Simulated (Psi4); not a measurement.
# CH2Br2 (SMILES BrCBr): TPSSh/def2-SVPD, part 2 of 2

Psi4 1.11. The steps go on from the part before.

## 3. The doublet anion

File job.json:

```json
{
 "schema_name": "qcschema_input",
 "schema_version": 1,
 "molecule": {
  "schema_name": "qcschema_molecule",
  "schema_version": 2,
  "symbols": ["Br", "C", "Br", "H", "H"],
  "geometry": [-1.1005198, -1.65037341, 2.8351939, -0.19851573, 0.23445832, -0.13600359, 3.0490731, -0.65033035, -1.50106615, -0.14329793, 2.21725346, 0.37424136, -1.60673964, -0.15098912, -1.57238442],
  "molecular_charge": -1,
  "molecular_multiplicity": 2,
  "fix_symmetry": "c1",
  "fix_com": true,
  "fix_orientation": true
 },
 "driver": "gradient",
 "model": {
  "method": "tpssh",
  "basis": "def2-SVPD"
 },
 "keywords": {
  "reference": "uks",
  "puream": true,
  "e_convergence": 1e-09,
  "d_convergence": 1e-08,
  "scf_type": "pk",
  "dft_radial_points": 99,
  "dft_spherical_points": 590,
  "maxiter": 100,
  "scf_properties": ["LOWDIN_CHARGES", "DIPOLE", "MULLIKEN_CHARGES"]
 }
}
```

Command:

```bash
$ psi4 --qcschema job.json -n 1 --memory 2200MB
```

stdout:

```text
Psi4 1.11 release

gradient() will perform analytic gradient computation.

   => Loading Basis Set <=

    Name: DEF2-SVPD
    Role: ORBITAL
    Keyword: BASIS

         ---------------------------------------------------------
                                   SCF
                              UKS Reference
                        1 Threads,   2098 MiB Core
         ---------------------------------------------------------

  ==> Geometry <==

    Molecular point group: c1
    Full point group: C1

    Geometry (in Bohr), charge = -1, multiplicity = 2:

       Center              X                  Y                   Z               Mass
    ------------   -----------------  -----------------  -----------------  -----------------
         BR          -1.100519800000    -1.650373410000     2.835193900000    78.918337600000
         C           -0.198515730000     0.234458320000    -0.136003590000    12.000000000000
         BR           3.049073100000    -0.650330350000    -1.501066150000    78.918337600000
         H           -0.143297930000     2.217253460000     0.374241360000     1.007825032230
         H           -1.606739640000    -0.150989120000    -1.572384420000     1.007825032230

  Running in c1 symmetry.

  Rotational constants: A =      0.13666  B =      0.04104  C =      0.03176 [cm^-1]
  Rotational constants: A =   4096.94955  B =   1230.48878  C =    952.08612 [MHz]
  Nuclear repulsion =  353.005280983519356

  Charge       = -1
  Multiplicity = 2
  Electrons    = 79
  Nalpha       = 40
  Nbeta        = 39

  ==> Algorithm <==

  SCF Algorithm Type is PK.
  DIIS enabled.
  MOM disabled.
  Fractional occupation disabled.
  Guess Type is SAD.
  Energy threshold   = 1.00e-09
  Density threshold  = 1.00e-08
  Integral threshold = 1.00e-12

  ==> Primary Basis <==

  Basis Set: DEF2-SVPD
    Blend: DEF2-SVPD
    Number of shells: 46
    Number of basis functions: 118
    Number of Cartesian functions: 128
    Spherical Harmonics?: true
    Max angular momentum: 2

  ==> DFT Potential <==

   => LibXC <=

    Version 7.1.2

   => Composite Functional: TPSSH <=

    TPSSh Hyb-GGA Exchange-Correlation Functional

    Deriv               =              1
    GGA                 =           TRUE
    Meta                =           TRUE

    Exchange Hybrid     =           TRUE
    MP2 Hybrid          =          FALSE

   => Exchange Functionals <=

    0.9000   Tao, Perdew, Staroverov & Scuseria

   => Exact (HF) Exchange <=

    0.1000               HF

   => Correlation Functionals <=

    1.0000   Tao, Perdew, Staroverov & Scuseria

   => LibXC Density Thresholds  <==

    XC_HYB_MGGA_XC_TPSSH:  1.00E-15

   => Molecular Quadrature <=

    Radial Scheme          =       TREUTLER
    Pruning Scheme         =           NONE
    Nuclear Scheme         =       TREUTLER

    Blocking Scheme        =         OCTREE
    BS radius alpha        =              1
    Pruning alpha          =              1
    Radial Points          =             99
    Spherical Points       =            590
    Total Points           =         279712
    Total Blocks           =           2109
    Max Points             =            256
    Max Functions          =            108
    Weights Tolerance      =       1.00E-15

  ==> Integral Setup <==

  Using in-core PK algorithm.
   Calculation information:
      Number of atoms:                   5
      Number of AO shells:              46
      Number of primitives:             92
      Number of atomic orbitals:       128
      Number of basis functions:       118

      Integral cutoff                 1.00e-12
      Number of threads:                 1

  Performing in-core PK
  Using 49301462 doubles for integral storage.
  We computed 527542 shell quartets total.
  Whereas there are 584821 unique shell quartets.

  ==> DiskJK: Disk-Based J/K Matrices <==

    J tasked:                  Yes
    K tasked:                  Yes
    wK tasked:                  No
    Memory [MiB]:             1479
    Schwarz Cutoff:          1E-12

  Cached 5.0% of DFT collocation blocks in 0.089 [GiB].

  Minimum eigenvalue in the overlap matrix is 4.9596867593E-04.
  Reciprocal condition number of the overlap matrix is 6.4324360253E-05.
    Using symmetric orthogonalization.

  ==> Pre-Iterations <==

  SCF Guess: Superposition of Atomic Densities via on-the-fly atomic UHF (no occupation information).

   -------------------------
    Irrep   Nso     Nmo
   -------------------------
     A        118     118
   -------------------------
    Total     118     118
   -------------------------

  ==> Iterations <==

                        Total Energy        Delta E     RMS |[F,P]|

   @UKS iter SAD: -5183.84774674860000   -5.18385e+03   0.00000e+00
   @UKS iter   1: -5185.98256093043528   -2.13481e+00   1.72763e-02 ADIIS/DIIS
   @UKS iter   2: -5185.07321693779522    9.09344e-01   2.02585e-02 ADIIS/DIIS
   @UKS iter   3: -5186.67171107744252   -1.59849e+00   3.82029e-03 ADIIS/DIIS
   @UKS iter   4: -5186.77136321006401   -9.96521e-02   1.62135e-03 ADIIS/DIIS
   @UKS iter   5: -5186.78886327700366   -1.75001e-02   5.70301e-04 ADIIS/DIIS
   @UKS iter   6: -5186.79138247906485   -2.51920e-03   1.06198e-04 ADIIS/DIIS
   @UKS iter   7: -5186.79148684092070   -1.04362e-04   2.96140e-05 DIIS
   @UKS iter   8: -5186.79149511993637   -8.27902e-06   6.68963e-06 DIIS
   @UKS iter   9: -5186.79149555040749   -4.30471e-07   3.49865e-06 DIIS
   @UKS iter  10: -5186.79149564711861   -9.67111e-08   1.64908e-06 DIIS
   @UKS iter  11: -5186.79149567857894   -3.14603e-08   2.61255e-07 DIIS
   @UKS iter  12: -5186.79149567986769   -1.28875e-09   9.67439e-08 DIIS
   @UKS iter  13: -5186.79149568003322   -1.65528e-10   3.81671e-08 DIIS
   @UKS iter  14: -5186.79149568005869   -2.54659e-11   7.53338e-09 DIIS
  Energy and wave function converged.

  ==> Post-Iterations <==

   Electrons on quadrature grid:
      Nalpha   =   40.0000002792 ; deviation = 2.792e-07
      Nbeta    =   39.0000001613 ; deviation = 1.613e-07
      Ntotal   =   79.0000004405 ; deviation = 4.405e-07

   @Spin Contamination Metric:   2.671341239E-03
   @S^2 Expected:                7.500000000E-01
   @S^2 Observed:                7.526713412E-01
   @S   Expected:                5.000000000E-01
   @S   Observed:                5.000000000E-01

    Orbital Energies [Eh]
    ---------------------

    Alpha Occupied:

       1A   -482.311955     2A   -482.311931     3A    -62.058693
       4A    -62.058671     5A    -55.861361     6A    -55.861338
       7A    -55.858056     8A    -55.858037     9A    -55.858009
      10A    -55.857989    11A    -10.009749    12A     -8.431222
      13A     -8.431200    14A     -6.255337    15A     -6.255316
      16A     -6.244337    17A     -6.244318    18A     -6.244154
      19A     -6.244134    20A     -2.378772    21A     -2.378745
      22A     -2.375717    23A     -2.375688    24A     -2.375568
      25A     -2.375547    26A     -2.367154    27A     -2.367152
      28A     -2.367134    29A     -2.367133    30A     -0.637747
      31A     -0.565290    32A     -0.447801    33A     -0.282053
      34A     -0.236851    35A     -0.214442    36A     -0.111829
      37A     -0.106821    38A     -0.093865    39A     -0.090662
      40A      0.088124

    Alpha Virtual:

      41A      0.129896    42A      0.155988    43A      0.168579
      44A      0.172785    45A      0.181895    46A      0.202704
      47A      0.205367    48A      0.209002    49A      0.251115
      50A      0.254618    51A      0.267305    52A      0.276173
      53A      0.303519    54A      0.308744    55A      0.339534
      56A      0.341544    57A      0.343243    58A      0.370814
      59A      0.387211    60A      0.399938    61A      0.425104
      62A      0.444357    63A      0.462303    64A      0.469839
      65A      0.485690    66A      0.496935    67A      0.501385
      68A      0.501388    69A      0.548791    70A      0.558629
      71A      0.570039    72A      0.586744    73A      0.596826
      74A      0.746084    75A      0.775498    76A      0.831567
      77A      0.836620    78A      0.866180    79A      0.871602
      80A      0.892203    81A      0.897899    82A      0.898382
      83A      0.953220    84A      0.970311    85A      0.979349
      86A      1.012333    87A      1.014882    88A      1.022722
      89A      1.113529    90A      1.131225    91A      1.137190
      92A      1.141552    93A      1.195835    94A      1.245165
      95A      1.327297    96A      1.335893    97A      1.441615
      98A      1.749008    99A      1.780172   100A      1.932873
     101A      2.141654   102A      2.207236   103A      2.229636
     104A      2.333479   105A      2.430062   106A      2.599367
     107A      3.061281   108A      3.220169   109A      3.735550
     110A      3.741026   111A      3.744057   112A      3.745503
     113A      3.784843   114A      3.841810   115A      3.895238
     116A      3.926495   117A      4.049376   118A      4.092322

    Beta Occupied:

       1A   -482.311670     2A   -482.311646     3A    -62.058473
       4A    -62.058450     5A    -55.860719     6A    -55.860697
       7A    -55.857918     8A    -55.857899     9A    -55.857898
      10A    -55.857879    11A     -9.999230    12A     -8.430701
      13A     -8.430679    14A     -6.254538    15A     -6.254517
      16A     -6.243854    17A     -6.243834    18A     -6.243750
      19A     -6.243731    20A     -2.377782    21A     -2.377757
      22A     -2.375020    23A     -2.374992    24A     -2.374948
      25A     -2.374927    26A     -2.366641    27A     -2.366640
      28A     -2.366621    29A     -2.366621    30A     -0.627472
      31A     -0.560390    32A     -0.441003    33A     -0.275155
      34A     -0.217446    35A     -0.205580    36A     -0.107280
      37A     -0.103382    38A     -0.090426    39A     -0.085237

    Beta Virtual:

      40A      0.129998    41A      0.142014    42A      0.160492
      43A      0.175523    44A      0.183931    45A      0.190057
      46A      0.207920    47A      0.209670    48A      0.214157
      49A      0.256298    50A      0.262352    51A      0.271091
      52A      0.280705    53A      0.308046    54A      0.310804
      55A      0.343848    56A      0.347230    57A      0.347429
      58A      0.373897    59A      0.395269    60A      0.404275
      61A      0.438590    62A      0.453412    63A      0.468358
      64A      0.475190    65A      0.493475    66A      0.499806
      67A      0.508620    68A      0.510644    69A      0.551410
      70A      0.563567    71A      0.572318    72A      0.591371
      73A      0.598770    74A      0.748932    75A      0.779667
      76A      0.834138    77A      0.842196    78A      0.869484
      79A      0.877469    80A      0.894605    81A      0.901226
      82A      0.902450    83A      0.956694    84A      0.981006
      85A      0.985397    86A      1.017808    87A      1.025363
      88A      1.025893    89A      1.121457    90A      1.133576
      91A      1.144309    92A      1.150043    93A      1.202719
      94A      1.251108    95A      1.332847    96A      1.342808
      97A      1.449217    98A      1.759429    99A      1.799181
     100A      1.940232   101A      2.161310   102A      2.218632
     103A      2.239067   104A      2.348459   105A      2.442434
     106A      2.614167   107A      3.077108   108A      3.240575
     109A      3.737281   110A      3.742942   111A      3.745865
     112A      3.747243   113A      3.787757   114A      3.844736
     115A      3.897860   116A      3.929565   117A      4.053018
     118A      4.096117

    Final Occupation by Irrep:
              A
    DOCC [    39 ]
    SOCC [     1 ]
    NA   [    40 ]
    NB   [    39 ]

  @UKS Final Energy: -5186.79149568005869

   => Energetics <=

    Nuclear Repulsion Energy =            353.0052809835193557
    One-Electron Energy =               -7934.8708090054333297
    Two-Electron Energy =                2565.3994874456079742
    DFT Exchange-Correlation Energy =    -170.3254551037522901
    Empirical Dispersion Energy =           0.0000000000000000
    VV10 Nonlocal Energy =                  0.0000000000000000
    Total Energy =                      -5186.7914956800586879

  UHF NO Occupations:
  HONO-2 :   38  A 1.9997163
  HONO-1 :   39  A 1.9991497
  HONO-0 :   40  A 1.0000000
  LUNO+0 :   41  A 0.0008503
  LUNO+1 :   42  A 0.0002837
  LUNO+2 :   43  A 0.0001197
  LUNO+3 :   44  A 0.0000309

Computation Completed

Properties will be evaluated at   0.000000,   0.000000,   0.000000 [a0]

Properties computed using the SCF density matrix

 Multipole Moments:

 ------------------------------------------------------------------------------------
     Multipole            Electronic (a.u.)      Nuclear  (a.u.)        Total (a.u.)
 ------------------------------------------------------------------------------------

 L = 1.  Multiply by 2.5417464519 to convert [e a0] to [Debye]
 Dipole X            :        -66.4335117           65.2582335           -1.1752781
 Dipole Y            :         78.4396725          -77.0516173            1.3880552
 Dipole Z            :        -45.4854491           44.6803067           -0.8051425
 Magnitude           :                                                    1.9890275

 ------------------------------------------------------------------------------------
  Mulliken Charges: (a.u.)
   Center  Symbol    Alpha    Beta     Spin     Total
       1    BR    18.04256 17.60027  0.44229 -0.64283
       2     C     2.96391  2.90652  0.05739  0.12957
       3    BR    18.04248 17.60026  0.44222 -0.64274
       4     H     0.47553  0.44648  0.02905  0.07800
       5     H     0.47553  0.44648  0.02905  0.07799

   Total alpha = 40.00000, Total beta = 39.00000, Total charge = -1.00000

  Lowdin Charges: (a.u.)
   Center  Symbol    Alpha    Beta     Spin     Total
       1    BR    17.65541 17.30128  0.35414  0.04331
       2     C     3.53962  3.29689  0.24272 -0.83651
       3    BR    17.65530 17.30125  0.35405  0.04345
       4     H     0.57484  0.55029  0.02454 -0.12513
       5     H     0.57484  0.55029  0.02454 -0.12513

  Total alpha = 40.00000, Total beta = 39.00000, Total charge = -1.00000

	total time  =         53 seconds =       0.88 minutes

         ------------------------------------------------------------
                                   SCF GRAD
         ------------------------------------------------------------

  ==> Geometry <==

    Molecular point group: c1
    Full point group: C1

    Geometry (in Bohr), charge = -1, multiplicity = 2:

       Center              X                  Y                   Z               Mass
    ------------   -----------------  -----------------  -----------------  -----------------
         BR          -1.100519800000    -1.650373410000     2.835193900000    78.918337600000
         C           -0.198515730000     0.234458320000    -0.136003590000    12.000000000000
         BR           3.049073100000    -0.650330350000    -1.501066150000    78.918337600000
         H           -0.143297930000     2.217253460000     0.374241360000     1.007825032230
         H           -1.606739640000    -0.150989120000    -1.572384420000     1.007825032230

  Nuclear repulsion =  353.005280983519356

  ==> Basis Set <==

  Basis Set: DEF2-SVPD
    Blend: DEF2-SVPD
    Number of shells: 46
    Number of basis functions: 118
    Number of Cartesian functions: 128
    Spherical Harmonics?: true
    Max angular momentum: 2

  ==> DirectJKGrad: Integral-Direct SCF Gradients <==

    Gradient:                    1
    J tasked:                  Yes
    K tasked:                  Yes
    wK tasked:                  No
    Integrals threads:           1
    Schwarz Cutoff:          1E-12

  ==> DFT Potential <==

   => LibXC <=

    Version 7.1.2

   => Composite Functional: TPSSH <=

    TPSSh Hyb-GGA Exchange-Correlation Functional

    Deriv               =              1
    GGA                 =           TRUE
    Meta                =           TRUE

    Exchange Hybrid     =           TRUE
    MP2 Hybrid          =          FALSE

   => Exchange Functionals <=

    0.9000   Tao, Perdew, Staroverov & Scuseria

   => Exact (HF) Exchange <=

    0.1000               HF

   => Correlation Functionals <=

    1.0000   Tao, Perdew, Staroverov & Scuseria

   => LibXC Density Thresholds  <==

    XC_HYB_MGGA_XC_TPSSH:  1.00E-15

   => Molecular Quadrature <=

    Radial Scheme          =       TREUTLER
    Pruning Scheme         =           NONE
    Nuclear Scheme         =       TREUTLER

    Blocking Scheme        =         OCTREE
    BS radius alpha        =              1
    Pruning alpha          =              1
    Radial Points          =             99
    Spherical Points       =            590
    Total Points           =         279712
    Total Blocks           =           2109
    Max Points             =            256
    Max Functions          =            108
    Weights Tolerance      =       1.00E-15

  -Total Gradient:
     Atom            X                  Y                   Z
    ------   -----------------  -----------------  -----------------
       1        0.022061349433     0.027408767438    -0.049930532914
       2        0.020644681651    -0.024371185650     0.014126170072
       3       -0.053138712252     0.009284546469     0.028653465667
       4        0.001549837987    -0.012109484634    -0.001304851307
       5        0.008894250065    -0.000226125825     0.008463575818

	total time  =         12 seconds =       0.20 minutes

    Psi4 run time: 0:01:04.43
```

The result, in JSON:

```text
{
 "driver": "gradient",
 "model": {
  "method": "tpssh",
  "basis": "def2-SVPD"
 },
 "success": true,
 "return_result": [0.022061349432758445, 0.02740876743816524, -0.049930532914233744, 0.020644681650827112, -0.02437118565040422, 0.014126170072153443, -0.053138712251609446, 0.009284546468885282, 0.028653465666837904, 0.0015498379866218208, -0.012109484633522571, -0.0013048513069736228, 0.008894250065130394, -0.0002261258246141068, 0.008463575818016517],
 "properties": {
  "calcinfo_nbasis": 118,
  "calcinfo_nmo": 118,
  "calcinfo_nalpha": 40,
  "calcinfo_nbeta": 39,
  "calcinfo_natom": 5,
  "nuclear_repulsion_energy": 353.00528098351936,
  "return_energy": -5186.791495680059,
  "return_gradient": [0.022061349432758445, 0.02740876743816524, -0.049930532914233744, 0.020644681650827112, -0.02437118565040422, 0.014126170072153443, -0.053138712251609446, 0.009284546468885282, 0.028653465666837904, 0.0015498379866218208, -0.012109484633522571, -0.0013048513069736228, 0.008894250065130394, -0.0002261258246141068, 0.008463575818016517],
  "scf_one_electron_energy": -7934.870809005433,
  "scf_two_electron_energy": 2565.399487445608,
  "scf_xc_energy": -170.3254551037523,
  "scf_dipole_moment": [-1.1752781487490154, 1.3880551681356934, -0.8051424997094188],
  "scf_total_energy": -5186.791495680059,
  "scf_total_gradient": [0.022061349432758445, 0.02740876743816524, -0.049930532914233744, 0.020644681650827112, -0.02437118565040422, 0.014126170072153443, -0.053138712251609446, 0.009284546468885282, 0.028653465666837904, 0.0015498379866218208, -0.012109484633522571, -0.0013048513069736228, 0.008894250065130394, -0.0002261258246141068, 0.008463575818016517],
  "scf_iterations": 14
 }
}
```

It took 66 s on 1 thread of Intel Xeon 6975P-C (Granite Rapids), shared host; peak memory 0.69 GiB.

## 4. What came out

This closing draws on all 2 parts.

Level: TPSSh/def2-SVPD.

| quantity | value |
| --- | --- |
| singlet CH2Br2: total energy | -5186.80948 Eh |
| singlet CH2Br2: dipole moment | 1.46 D |
| singlet CH2Br2: HOMO energy | -7.58 eV |
| singlet CH2Br2: LUMO energy | -1.62 eV |
| singlet CH2Br2: HOMO–LUMO gap | 5.96 eV |
| singlet CH2Br2: largest force on an atom | 0.345 eV/Å |
| doublet anion: total energy | -5186.79150 Eh |
| doublet anion: HOMO energy (highest over α and β) | 2.40 eV |
| doublet anion: LUMO energy (lowest over α and β) | 3.53 eV |
| doublet anion: ⟨S²⟩ | 0.753 |
| doublet anion: largest force on an atom | 3.141 eV/Å |
| vertical electron affinity (to the doublet anion) | -0.489 eV |

The anion lies 0.49 eV (47.2 kJ/mol) above the neutral: the electron isn't bound at this level, and such a value depends on the basis. The largest force (singlet CH2Br2) is 0.34 eV/Å: the shape isn't a stationary point for this species at this level. With no_com the log's rotational constants are taken about the origin, not the centre of mass, so they aren't the molecule's. At TPSSh/def2-SVPD: The measured dipole moment is 1.43 D (NIST CCCBDB); the computed value is 0.03 D (2.0 %) too high. Mulliken charges (doublet anion) run from -0.64 on Br1 to +0.13 on C2; in a basis this large or diffuse they mean little. The HOMO (doublet anion) lies at positive energy, 2.40 eV, from the functional's self-interaction, a short basis or an electron that isn't bound; only total energies against the neutral tell.
